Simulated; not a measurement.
# Cs: a test of stability by relaxation, part 2 of 4

Aim: for Cs, relax the cell, break the symmetry and see whether a relaxation comes back and disturb the structure and relax it again.

DFT r2SCAN, scalar-relativistic, plane waves, PAW.

## (3) The relaxation

Input file input.yaml:

```yaml
crystal:
  lattice:
    - [3.019011, -4.338132, 0.0]
    - [3.019011, 4.338132, 0.0]
    - [-2.574936, 0.0, 4.413887]
  atoms:
    - { symbol: Cs, position: [0.0, 0.0, 0.5] }
basis:
  ecutwfc: 500
kpoints:
  mp_grid: { grid: [10, 10, 10] }
hamiltonian:
  xc: r2scan
scf:
  occupations: { method: gaussian, width: 0.1 }
output:
  forces: true
  stress: true
  eigenvalues: true
relax:
  adjacent_minimum: "off"
  f_tol: 0.005
  max_steps: 80
  cell: { stress_tol: 0.05 }
```

Launch:

```
$ dft run input.yaml --threads 1 --pin off --max-ram 2560MiB --backend cpu --events-out ev --progress --plain --runs-dir out
```

Standard output:

```text
Warning: RAYON_NUM_THREADS=1 ignored (pool sized by the plan → 1); use --threads N
Engine: dft, aarch64-unknown-linux-gnu
Pseudopotentials: kind: paw
Pseudopotential: Cs, paw, valence charge 9, recommended cutoff 500 eV (meta_gga), Cs.paw
Functional definition: r2SCAN
  parameter k0 = 0.174
  parameter k1 = 0.065
  parameter a1 = 4.9479
  exchange = r2scan_x(k0 = k0, k1 = k1, a1 = a1)
  correlation = r2scan_c
Crystal: 1 atoms, lattice volume = 115.616 Å³
Basis set: ecut = 500 eV, 2953 PW (Γ), exchange–correlation on 160×160×160 points (64 copies of the dense FFT grid, shifted against one another)
Bands: 9, of which v1, the nominal top of the filled ones, is band 5 counted from 1 (4 counted from 0)
Symmetry: 4 space group operations
Space group: C2/m (ITA 12), of the structure as read, at distance tolerance 4.9e-5 Å
k-points: 282 of 1000
Non-local potential: Cs, projectors of the file, l = 0: 3, l = 1: 2, l = 2: 2, l = 3: 2
PAW form: soft (Blöchl's): semilocal exchange-correlation on the pseudo side does not see the compensation charge
PAW frozen core: Cs, regenerated for the run's functional (the file was generated under x = pbe(κ = 0.804, μ = 0.2195149727645171), c = pbe(β = 0.06672455060314922))
PAW one-centre angular grid: Cs, 302 points (default); XC on 160 Gauss nodes
Initial density: superposition of atomic densities (neutral atoms: chi_scale 0, normalization atom), corrected by the library's trained network
Initial wavefunctions: pseudopotential atomic-orbital guess
Functional: x = r2scan, c = r2scan; τ floored in thin density (d = 2e-4 eV/Å³)
SCF iter   1: F=—  HF=-5685.916733 eV  |F-HF|=—  |Δ(HF+E_count)|=         —  Δρ=2.08e-3  dr2=5.04e-3  dr2_τ=1.54e-4  ethr=1.77e-3  ⟨swp⟩=6.0  Hψ=21629  notcnv=0
preconditioner: auto → Kerker (q_TF=auto, 1.783 Å⁻¹)  [metal: Δε(μ)=0.003 eV  Ē_g=2.896 eV  σ=0.100 eV  W_gap=0.02  n_scr=12 (ndim 8)  ℏωp=3.5 eV  f_vac=0.000  D(μ)=1.48/eV (n_scr^D=12)]
SCF iter   2: F=—  HF=-5685.917564 eV  |F-HF|=—  |Δ(HF+E_count)|=   8.32e-4  Δρ=1.09e-3  dr2=1.37e-3  dr2_τ=8.60e-5  ethr=5.60e-5  ⟨swp⟩=2.1  Hψ=7281  notcnv=0  defer=47
SCF iter   3: F=—  HF=-5685.918142 eV  |F-HF|=—  |Δ(HF+E_count)|=   5.77e-4  Δρ=2.18e-4  dr2=1.13e-4  dr2_τ=6.85e-6  ethr=1.53e-5  ⟨swp⟩=2.0  Hψ=4632  notcnv=0  defer=47
SCF iter   4: F=—  HF=-5685.918233 eV  |F-HF|=—  |Δ(HF+E_count)|=   9.11e-5  Δρ=6.77e-5  dr2=1.39e-5  dr2_τ=3.91e-7  ethr=1.25e-6  ⟨swp⟩=2.0  Hψ=3775  notcnv=0  defer=47
SCF iter   5: F=—  HF=-5685.918243 eV  |F-HF|=—  |Δ(HF+E_count)|=   1.08e-5  Δρ=1.20e-5  dr2=6.46e-7  dr2_τ=4.13e-9  ethr=1.55e-7  ⟨swp⟩=2.0  Hψ=3511  notcnv=0  defer=47
SCF iter   6: F=-5685.918243 eV  HF=-5685.918243 eV  |F-HF|=1.59e-8  |Δ(HF+E_count)|=   1.24e-7  Δρ=4.82e-6  dr2=7.43e-8  dr2_τ=4.59e-10  ethr=1.11e-9  ⟨swp⟩=7.8  Hψ=15603  notcnv=0
SCF 1 converged in 6 iterations: F = -5685.918243 eV  dr2 = 7.43e-8
relax step   1: F+E_penalty+E_count = -5685.91824332 eV  Δ(F+E_penalty+E_count) = +0.000e0 eV  max|allowed force component| = 0.000e0 eV/Å  Δτ_max = 0.0000 Å  P = +0.137 GPa  Ω = 115.616 Å³  (6 SCF iters, dr2 threshold 1.00e-7 eV, accepted)
Crystal: 1 atoms, lattice volume = 116.178 Å³
Basis set: ecut = 500 eV, 2969 PW (Γ), exchange–correlation on 160×160×160 points (64 copies of the dense FFT grid, shifted against one another)
Initial density: handed on by an earlier stage of this run
Initial wavefunctions: those handed on with the density
iter 1 solved again at ethr=1.29e-7 eV; its pass at ethr=3.10e-3 eV (dr2=1.16e-5 eV) is discarded
SCF iter   1: F=—  HF=-5685.918644 eV  |F-HF|=—  |Δ(HF+E_count)|=         —  Δρ=4.16e-5  dr2=3.63e-6  dr2_τ=1.70e-5  ethr=1.29e-7  ⟨swp⟩=3.3  Hψ=24679  notcnv=0
preconditioner: auto → Kerker (q_TF=auto, 1.781 Å⁻¹)  [metal: Δε(μ)=0.004 eV  Ē_g=2.894 eV  σ=0.100 eV  W_gap=0.03  n_scr=12 (ndim 8)  ℏωp=3.4 eV  f_vac=0.000  D(μ)=1.48/eV (n_scr^D=12)]
SCF iter   2: F=—  HF=-5685.918982 eV  |F-HF|=—  |Δ(HF+E_count)|=   3.38e-4  Δρ=1.04e-5  dr2=3.83e-7  dr2_τ=2.27e-8  ethr=4.03e-8  ⟨swp⟩=2.6  Hψ=4069  notcnv=0
SCF iter   3: F=—  HF=-5685.918983 eV  |F-HF|=—  |Δ(HF+E_count)|=   7.98e-7  Δρ=6.36e-6  dr2=1.64e-7  dr2_τ=7.15e-10  ethr=1.11e-9  ⟨swp⟩=7.7  Hψ=15513  notcnv=0
SCF iter   4: F=-5685.918983 eV  HF=-5685.918983 eV  |F-HF|=4.66e-9  |Δ(HF+E_count)|=   1.24e-7  Δρ=2.38e-6  dr2=2.38e-8  dr2_τ=1.06e-10  ethr=1.11e-9  ⟨swp⟩=5.4  Hψ=12483  notcnv=0
SCF 2 converged in 4 iterations: F = -5685.918983 eV  dr2 = 2.38e-8
relax step   2: F+E_penalty+E_count = -5685.91898293 eV  Δ(F+E_penalty+E_count) = -7.396e-4 eV  max|allowed force component| = 0.000e0 eV/Å  Δτ_max = 0.0000 Å  P = +0.126 GPa  Ω = 116.178 Å³  energy of the carried Pulay correction = -6.801e-7 eV  (4 SCF iters, dr2 threshold 1.00e-7 eV, accepted)
Crystal: 1 atoms, lattice volume = 124.132 Å³
Basis set: ecut = 500 eV, 3141 PW (Γ), exchange–correlation on 160×160×160 points (64 copies of the dense FFT grid, shifted against one another)
iter 1 solved again at ethr=7.82e-6 eV; its pass at ethr=3.10e-3 eV (dr2=7.04e-4 eV) is discarded
SCF iter   1: F=—  HF=-5685.859867 eV  |F-HF|=—  |Δ(HF+E_count)|=         —  Δρ=6.52e-4  dr2=8.51e-4  dr2_τ=3.33e-3  ethr=7.82e-6  ⟨swp⟩=2.0  Hψ=26189  notcnv=0
preconditioner: auto → Kerker (q_TF=auto, 1.762 Å⁻¹)  [metal: Δε(μ)=0.015 eV  Ē_g=2.817 eV  σ=0.100 eV  W_gap=0.08  n_scr=12 (ndim 8)  ℏωp=3.3 eV  f_vac=0.000  D(μ)=1.54/eV (n_scr^D=12)]
SCF iter   2: F=—  HF=-5685.924455 eV  |F-HF|=—  |Δ(HF+E_count)|=   6.46e-2  Δρ=1.37e-4  dr2=7.63e-5  dr2_τ=6.79e-6  ethr=7.82e-6  ⟨swp⟩=3.4  Hψ=6059  notcnv=0
SCF iter   3: F=—  HF=-5685.924568 eV  |F-HF|=—  |Δ(HF+E_count)|=   1.13e-4  Δρ=1.04e-4  dr2=5.09e-5  dr2_τ=2.18e-7  ethr=8.48e-7  ⟨swp⟩=2.3  Hψ=3714  notcnv=0
SCF iter   4: F=—  HF=-5685.924615 eV  |F-HF|=—  |Δ(HF+E_count)|=   4.66e-5  Δρ=3.56e-5  dr2=5.45e-6  dr2_τ=6.51e-8  ethr=5.65e-7  ⟨swp⟩=2.0  Hψ=3572  notcnv=0
SCF iter   5: F=—  HF=-5685.924627 eV  |F-HF|=—  |Δ(HF+E_count)|=   1.25e-5  Δρ=1.05e-5  dr2=1.73e-7  dr2_τ=8.36e-9  ethr=6.06e-8  ⟨swp⟩=2.0  Hψ=3855  notcnv=0
SCF iter   6: F=-5685.924627 eV  HF=-5685.924627 eV  |F-HF|=5.73e-8  |Δ(HF+E_count)|=   4.56e-7  Δρ=2.93e-6  dr2=2.97e-8  dr2_τ=3.87e-10  ethr=1.11e-9  ⟨swp⟩=7.1  Hψ=15453  notcnv=0
SCF 3 converged in 6 iterations: F = -5685.924627 eV  dr2 = 2.97e-8
relax step   3: F+E_penalty+E_count = -5685.92462670 eV  Δ(F+E_penalty+E_count) = -5.644e-3 eV  max|allowed force component| = 0.000e0 eV/Å  Δτ_max = 0.0000 Å  P = -0.007 GPa  Ω = 124.132 Å³  energy of the carried Pulay correction = -9.992e-6 eV  (6 SCF iters, dr2 threshold 1.00e-7 eV, accepted)
Crystal: 1 atoms, lattice volume = 125.209 Å³
Basis set: ecut = 500 eV, 3155 PW (Γ), exchange–correlation on 160×160×160 points (64 copies of the dense FFT grid, shifted against one another)
iter 1 solved again at ethr=1.07e-6 eV; its pass at ethr=3.10e-3 eV (dr2=9.65e-5 eV) is discarded
SCF iter   1: F=—  HF=-5685.923234 eV  |F-HF|=—  |Δ(HF+E_count)|=         —  Δρ=8.19e-5  dr2=1.20e-5  dr2_τ=7.85e-5  ethr=1.07e-6  ⟨swp⟩=3.6  Hψ=25331  notcnv=0
preconditioner: auto → Kerker (q_TF=auto, 1.759 Å⁻¹)  [metal: Δε(μ)=0.012 eV  Ē_g=2.831 eV  σ=0.100 eV  W_gap=0.07  n_scr=12 (ndim 8)  ℏωp=3.3 eV  f_vac=0.000  D(μ)=1.54/eV (n_scr^D=12)]
SCF iter   2: F=—  HF=-5685.924827 eV  |F-HF|=—  |Δ(HF+E_count)|=   1.59e-3  Δρ=2.31e-5  dr2=1.94e-6  dr2_τ=9.60e-8  ethr=1.34e-7  ⟨swp⟩=3.0  Hψ=4977  notcnv=0
SCF iter   3: F=—  HF=-5685.924834 eV  |F-HF|=—  |Δ(HF+E_count)|=   6.39e-6  Δρ=1.70e-5  dr2=1.31e-6  dr2_τ=2.74e-9  ethr=2.16e-8  ⟨swp⟩=2.0  Hψ=3855  notcnv=0
SCF iter   4: F=—  HF=-5685.924835 eV  |F-HF|=—  |Δ(HF+E_count)|=   1.57e-6  Δρ=8.64e-6  dr2=4.07e-7  dr2_τ=6.67e-10  ethr=1.45e-8  ⟨swp⟩=2.0  Hψ=3536  notcnv=0
SCF iter   5: F=-5685.924836 eV  HF=-5685.924836 eV  |F-HF|=2.67e-8  |Δ(HF+E_count)|=   4.18e-7  Δρ=1.63e-6  dr2=3.43e-9  dr2_τ=1.54e-10  ethr=7.67e-11  ⟨swp⟩=5.0  Hψ=15274  notcnv=0
SCF 4 converged in 5 iterations: F = -5685.924836 eV  dr2 = 3.43e-9
relax step   4: F+E_penalty+E_count = -5685.92483585 eV  Δ(F+E_penalty+E_count) = -2.091e-4 eV  max|allowed force component| = 0.000e0 eV/Å  Δτ_max = 0.0000 Å  P = -0.023 GPa  Ω = 125.209 Å³  energy of the carried Pulay correction = -1.122e-5 eV  (5 SCF iters, dr2 threshold 6.90e-9 eV, accepted)
Crystal: 1 atoms, lattice volume = 125.618 Å³
Basis set: ecut = 500 eV, 3177 PW (Γ), exchange–correlation on 160×160×160 points (64 copies of the dense FFT grid, shifted against one another)
iter 1 solved again at ethr=9.42e-7 eV; its pass at ethr=3.10e-3 eV (dr2=8.48e-5 eV) is discarded
SCF iter   1: F=—  HF=-5685.924259 eV  |F-HF|=—  |Δ(HF+E_count)|=         —  Δρ=5.42e-5  dr2=4.27e-6  dr2_τ=3.74e-5  ethr=9.42e-7  ⟨swp⟩=3.5  Hψ=24770  notcnv=0
preconditioner: auto → Kerker (q_TF=auto, 1.758 Å⁻¹)  [metal: Δε(μ)=0.004 eV  Ē_g=2.830 eV  σ=0.100 eV  W_gap=0.02  n_scr=12 (ndim 8)  ℏωp=3.3 eV  f_vac=0.000  D(μ)=1.54/eV (n_scr^D=12)]
SCF iter   2: F=—  HF=-5685.924973 eV  |F-HF|=—  |Δ(HF+E_count)|=   7.14e-4  Δρ=1.89e-5  dr2=1.30e-6  dr2_τ=4.03e-8  ethr=4.75e-8  ⟨swp⟩=2.6  Hψ=4051  notcnv=0
SCF iter   3: F=—  HF=-5685.924977 eV  |F-HF|=—  |Δ(HF+E_count)|=   4.40e-6  Δρ=1.37e-5  dr2=8.86e-7  dr2_τ=9.50e-10  ethr=1.44e-8  ⟨swp⟩=2.0  Hψ=3855  notcnv=0
SCF iter   4: F=—  HF=-5685.924978 eV  |F-HF|=—  |Δ(HF+E_count)|=   1.16e-6  Δρ=6.40e-6  dr2=2.11e-7  dr2_τ=6.17e-10  ethr=9.84e-9  ⟨swp⟩=2.0  Hψ=3560  notcnv=0
SCF iter   5: F=-5685.924979 eV  HF=-5685.924979 eV  |F-HF|=1.35e-8  |Δ(HF+E_count)|=   2.03e-7  Δρ=1.41e-6  dr2=3.08e-9  dr2_τ=1.61e-10  ethr=8.78e-11  ⟨swp⟩=4.7  Hψ=14589  notcnv=0
SCF 5 converged in 5 iterations: F = -5685.924979 eV  dr2 = 3.08e-9
relax step   5: F+E_penalty+E_count = -5685.92497851 eV  Δ(F+E_penalty+E_count) = -1.427e-4 eV  max|allowed force component| = 0.000e0 eV/Å  Δτ_max = 0.0000 Å  P = -0.028 GPa  Ω = 125.618 Å³  energy of the carried Pulay correction = -1.171e-5 eV  (5 SCF iters, dr2 threshold 7.90e-9 eV, accepted)
Crystal: 1 atoms, lattice volume = 125.478 Å³
Basis set: ecut = 500 eV, 3179 PW (Γ), exchange–correlation on 160×160×160 points (64 copies of the dense FFT grid, shifted against one another)
iter 1 solved again at ethr=6.44e-8 eV; its pass at ethr=3.10e-3 eV (dr2=5.79e-6 eV) is discarded
SCF iter   1: F=—  HF=-5685.923859 eV  |F-HF|=—  |Δ(HF+E_count)|=         —  Δρ=7.32e-5  dr2=6.78e-6  dr2_τ=7.43e-5  ethr=6.44e-8  ⟨swp⟩=4.0  Hψ=27110  notcnv=0
preconditioner: auto → Kerker (q_TF=auto, 1.759 Å⁻¹)  [metal: Δε(μ)=0.005 eV  Ē_g=2.832 eV  σ=0.100 eV  W_gap=0.03  n_scr=12 (ndim 8)  ℏωp=3.3 eV  f_vac=0.000  D(μ)=1.55/eV (n_scr^D=12)]
SCF iter   2: F=—  HF=-5685.925171 eV  |F-HF|=—  |Δ(HF+E_count)|=   1.31e-3  Δρ=2.93e-5  dr2=2.91e-6  dr2_τ=7.63e-8  ethr=6.44e-8  ⟨swp⟩=3.4  Hψ=5120  notcnv=0
SCF iter   3: F=—  HF=-5685.925182 eV  |F-HF|=—  |Δ(HF+E_count)|=   1.07e-5  Δρ=2.01e-5  dr2=1.94e-6  dr2_τ=1.44e-9  ethr=3.24e-8  ⟨swp⟩=2.0  Hψ=3847  notcnv=0
SCF iter   4: F=—  HF=-5685.925184 eV  |F-HF|=—  |Δ(HF+E_count)|=   1.80e-6  Δρ=1.42e-5  dr2=1.06e-6  dr2_τ=8.60e-10  ethr=2.15e-8  ⟨swp⟩=2.3  Hψ=3398  notcnv=0
SCF iter   5: F=—  HF=-5685.925185 eV  |F-HF|=—  |Δ(HF+E_count)|=   1.15e-6  Δρ=3.33e-6  dr2=1.26e-8  dr2_τ=7.05e-10  ethr=1.17e-8  ⟨swp⟩=2.1  Hψ=3683  notcnv=0
SCF iter   6: F=-5685.925185 eV  HF=-5685.925185 eV  |F-HF|=3.44e-9  |Δ(HF+E_count)|=   4.96e-8  Δρ=6.80e-7  dr2=6.25e-10  dr2_τ=2.96e-11  ethr=7.41e-11  ⟨swp⟩=6.4  Hψ=14280  notcnv=0
SCF 6 converged in 6 iterations: F = -5685.925185 eV  dr2 = 6.25e-10
relax step   6: F+E_penalty+E_count = -5685.92518489 eV  Δ(F+E_penalty+E_count) = -2.064e-4 eV  max|allowed force component| = 0.000e0 eV/Å  Δτ_max = 0.0000 Å  P = -0.026 GPa  Ω = 125.478 Å³  energy of the carried Pulay correction = -1.163e-5 eV  (6 SCF iters, dr2 threshold 6.67e-9 eV, accepted)
Crystal: 1 atoms, lattice volume = 124.598 Å³
Basis set: ecut = 500 eV, 3135 PW (Γ), exchange–correlation on 160×160×160 points (64 copies of the dense FFT grid, shifted against one another)
iter 1 solved again at ethr=1.17e-6 eV; its pass at ethr=3.10e-3 eV (dr2=1.05e-4 eV) is discarded
SCF iter   1: F=—  HF=-5685.924160 eV  |F-HF|=—  |Δ(HF+E_count)|=         —  Δρ=6.76e-5  dr2=7.41e-6  dr2_τ=6.61e-5  ethr=1.17e-6  ⟨swp⟩=3.7  Hψ=25346  notcnv=0
preconditioner: auto → Kerker (q_TF=auto, 1.761 Å⁻¹)  [metal: Δε(μ)=0.002 eV  Ē_g=2.838 eV  σ=0.100 eV  W_gap=0.01  n_scr=12 (ndim 8)  ℏωp=3.3 eV  f_vac=0.000  D(μ)=1.56/eV (n_scr^D=12)]
SCF iter   2: F=—  HF=-5685.925320 eV  |F-HF|=—  |Δ(HF+E_count)|=   1.16e-3  Δρ=2.34e-5  dr2=1.67e-6  dr2_τ=6.87e-8  ethr=8.23e-8  ⟨swp⟩=3.0  Hψ=5228  notcnv=0
SCF iter   3: F=—  HF=-5685.925326 eV  |F-HF|=—  |Δ(HF+E_count)|=   6.77e-6  Δρ=1.56e-5  dr2=1.06e-6  dr2_τ=1.85e-9  ethr=1.86e-8  ⟨swp⟩=2.0  Hψ=3854  notcnv=0
SCF iter   4: F=—  HF=-5685.925328 eV  |F-HF|=—  |Δ(HF+E_count)|=   1.22e-6  Δρ=8.13e-6  dr2=3.53e-7  dr2_τ=8.56e-10  ethr=1.17e-8  ⟨swp⟩=2.1  Hψ=3521  notcnv=0
SCF iter   5: F=—  HF=-5685.925328 eV  |F-HF|=—  |Δ(HF+E_count)|=   3.94e-7  Δρ=2.22e-6  dr2=7.60e-9  dr2_τ=2.31e-10  ethr=3.92e-9  ⟨swp⟩=2.0  Hψ=3601  notcnv=0
SCF iter   6: F=—  HF=-5685.925328 eV  |F-HF|=—  |Δ(HF+E_count)|=   2.93e-8  Δρ=6.44e-7  dr2=6.66e-10  dr2_τ=1.87e-11  ethr=8.44e-11  ⟨swp⟩=2.0  Hψ=3846  notcnv=0
SCF iter   7: F=—  HF=-5685.925328 eV  |F-HF|=—  |Δ(HF+E_count)|=  8.82e-10  Δρ=1.59e-7  dr2=7.40e-11  dr2_τ=5.38e-13  ethr=7.40e-12  ⟨swp⟩=2.0  Hψ=3703  notcnv=0
SCF iter   8: F=-5685.925328 eV  HF=-5685.925328 eV  |F-HF|=8.19e-12  |Δ(HF+E_count)|=  1.31e-10  Δρ=6.43e-8  dr2=8.30e-12  dr2_τ=2.14e-13  ethr=1.00e-12  ⟨swp⟩=4.5  Hψ=11028  notcnv=0
SCF 7 converged in 8 iterations: F = -5685.925328 eV  dr2 = 8.30e-12
relax step   7: F+E_penalty+E_count = -5685.92532800 eV  Δ(F+E_penalty+E_count) = -1.431e-4 eV  max|allowed force component| = 0.000e0 eV/Å  Δτ_max = 0.0000 Å  P = -0.014 GPa  Ω = 124.598 Å³  energy of the carried Pulay correction = -1.071e-5 eV  (8 SCF iters, accepted)
Initial wavefunctions: pseudopotential atomic-orbital guess (no wavefunctions were taken with the density)
iter 1 solved again at ethr=6.94e-8 eV; its pass at ethr=3.10e-3 eV (dr2=6.25e-6 eV) is discarded
SCF iter   1: F=—  HF=-5685.925346 eV  |F-HF|=—  |Δ(HF+E_count)|=         —  Δρ=8.94e-6  dr2=9.61e-9  dr2_τ=2.44e-8  ethr=6.94e-8  ⟨swp⟩=3.5  Hψ=30497  notcnv=0
preconditioner: auto → Kerker (q_TF=auto, 1.761 Å⁻¹)  [metal: Δε(μ)=0.004 eV  Ē_g=2.835 eV  σ=0.100 eV  W_gap=0.02  n_scr=12 (ndim 8)  ℏωp=3.3 eV  f_vac=0.000  D(μ)=1.56/eV (n_scr^D=12)]
SCF iter   2: F=—  HF=-5685.925347 eV  |F-HF|=—  |Δ(HF+E_count)|=   2.76e-7  Δρ=4.74e-6  dr2=2.86e-9  dr2_τ=7.62e-9  ethr=1.07e-10  ⟨swp⟩=2.2  Hψ=3960  notcnv=0
SCF iter   3: F=—  HF=-5685.925347 eV  |F-HF|=—  |Δ(HF+E_count)|=   8.37e-8  Δρ=3.49e-7  dr2=3.03e-10  dr2_τ=1.47e-11  ethr=3.18e-11  ⟨swp⟩=2.0  Hψ=3857  notcnv=0
SCF iter   4: F=—  HF=-5685.925347 eV  |F-HF|=—  |Δ(HF+E_count)|=  4.83e-10  Δρ=1.31e-7  dr2=6.40e-11  dr2_τ=3.04e-12  ethr=3.36e-12  ⟨swp⟩=2.0  Hψ=3854  notcnv=0
SCF iter   5: F=-5685.925347 eV  HF=-5685.925347 eV  |F-HF|=6.82e-11  |Δ(HF+E_count)|=  2.09e-11  Δρ=5.98e-8  dr2=8.17e-12  dr2_τ=2.58e-13  ethr=1.00e-12  ⟨swp⟩=4.6  Hψ=11557  notcnv=0
SCF 8 converged in 5 iterations: F = -5685.925347 eV  dr2 = 8.17e-12
relax step   8: F+E_penalty+E_count = -5685.92534659 eV  Δ(F+E_penalty+E_count) = -1.859e-5 eV  max|allowed force component| = 0.000e0 eV/Å  Δτ_max = 0.0000 Å  P = -0.014 GPa  Ω = 124.598 Å³  stress off target by 1.72e-2 GPa  SCF on the basis re-selected at this cell (its energy is not comparable with the rows above)  (5 SCF iters)
basis re-selected at this cell: Δ(F+E_penalty+E_count) = -1.859e-5 eV, ΔP = +0.000 GPa vs the last step (what re-selecting the basis moved, of the pressure what is left beyond the Pulay correction that the steps carried, after the strain that the cell walked since its last selection, with what the two solves' SCF thresholds leave and, on support functions, any second-order correction that the steps lacked; it is no measure of the basis error at this ecutwfc). This SCF's stress stands 1.72e-2 GPa from its target on what of the cell is left free (relax.cell.stress_tol is 5.00e-2 GPa) and its largest allowed force component is 0.00e0 eV/Å (relax.f_tol is 5.00e-3 eV/Å): within both
SCF converged after 5 iterations
Free energy (F): -5685.925347 eV
Harris-Foulkes:  -5685.925347 eV  (|F-HF|=6.82e-11)
Internal energy: -5685.917553 eV  (E = F + TS)
E sigma→0 (E₀):  -5685.921450 eV
Entropy (-TS):   -0.007794 eV (-7.794 meV/atom)
Fermi energy:    1.993731 eV
--- Per-component energies (eV) ---
  E_band       = -100.017456
  E_kinetic    = 140.724395
  E_local      = -407.659905  (includes V_loc(G=0)·N_el)
  E_nonlocal   = 29.257244
  E_hartree    = 143.090581
  E_xc         = -160.821264
  E_vxc        = -135.537768  (∫ρ·V_xc dr)
  E_paw        = -5093.301247  (= ΣΔE_a)
  E_vpaw       = -19.790753  (= ΣTr[D̂ρ^β])
  E_aug_tail   = -0.000000  (compensation charges beyond the density's cutoff)
  E_vtau       = 6.808185  (kinetic-family band-sum trace: ∫τ·v_τ [+ j·A + Jᵃ·Aᵃ] dr)
  E_ewald      = -337.257234
  E_core_change = 0.049879  (= ΣΔE_core)
  E_smearing   = -0.007794  (= −TS)
  E_closure    = 0.000000  (closes the sum)
  Σ components = -5685.925347   (vs F -5685.925347, Δ=0.00e0)
--- Forces (eV/Å), atoms counted from 1 ---
  atom   1  Cs     0.00000000     0.00000000    -0.00000000
  max |Σ_I F_I| component: 3.16e-30 eV/Å
--- Stress (GPa, compression-positive) ---
       -0.012381      -0.000000       0.000636
       -0.000000      -0.017197       0.000000
        0.000636       0.000000      -0.011299
  P = ⅓ Tr σ = -0.0136 GPa (-0.136 kbar)
--- Band table (eV; the first three rows and the last of 282) ---
  k-point 0: bands = ["-22.8508", "-9.2409", "-9.2408", "-9.2407", "0.2846", "4.6641", "4.7857", "4.7981", "5.4825"]
  k-point 1: bands = ["-22.8503", "-9.2513", "-9.2439", "-9.2408", "0.3907", "4.5448", "4.6745", "4.8898", "5.2971"]
  k-point 2: bands = ["-22.8491", "-9.2786", "-9.2522", "-9.2405", "0.6966", "4.0916", "4.4132", "5.1978", "5.2655"]
  k-point 281: bands = ["-22.8420", "-9.3181", "-9.3164", "-9.3108", "2.6711", "2.7332", "4.9308", "4.9361", "5.1918"]
--- Relaxed structure (7 steps of the walk, 7 accepted, 1 SCFs on fresh bases) ---
  F+E_penalty+E_count = -5685.92534659 eV   max|allowed force component| = 0.000e0 eV/Å   (the final SCF, on the basis selected at the relaxed cell)
  cell:  # Å, volume = 124.5978 Å³
    - [3.080370216452556, -4.500885682299926, -0.15628153930616315]
    - [3.080370216452556, 4.500885682299926, -0.15628153930616315]
    - [-2.8557581334930355, 0.0, 4.6383318435969]
  atoms:
    - { symbol: Cs, position: [2.7755575615628914e-17, 2.7755575615628914e-17, 0.5] }
```

It took 6.6 min on 1 thread of Arm Neoverse V1, shared host; peak memory 0.92 GiB.

Relaxation path:

```
step  E - E(step 1) (eV/cell)  largest force component (eV/Å)  pressure (GPa)  volume (Å³)
   1                   0.0000                          0.0000            0.14       115.62
   2                  -0.0007                          0.0000            0.13       116.18
   3                  -0.0064                          0.0000           -0.01       124.13
   4                  -0.0066                          0.0000           -0.02       125.21
   5                  -0.0067                          0.0000           -0.03       125.62
   6                  -0.0069                          0.0000           -0.03       125.48
   7                  -0.0071                          0.0000           -0.01       124.60
   8                  -0.0071                          0.0000           -0.01       124.60
```

Step 1 is the start. Step 8 repeats the geometry before it on a plane-wave basis chosen anew for that cell, so its energy need not be comparable with the rows above.

Lengths and angles in the start's conventional setting:

|  | before | after | change |
| --- | --- | --- | --- |
| a (Å) | 6.038 | 6.169 | +2.2 % |
| b (Å) | 8.676 | 9.002 | +3.8 % |
| c (Å) | 5.110 | 5.447 | +6.6 % |
| β (°) | 120.26 | 124.52 | +3.5 % |
| volume (Å³/atom) | 115.62 | 124.60 | +7.8 % |
| shortest distance (Å) | 5.110 | 5.444 | +6.5 % |
| space group (0.01 Å) | C2/m | Fmmm | changed |

Forces and stress were held to the start's 4 operations: a distortion of lower symmetry was not tested.

(Continued in part 3 of 4.)
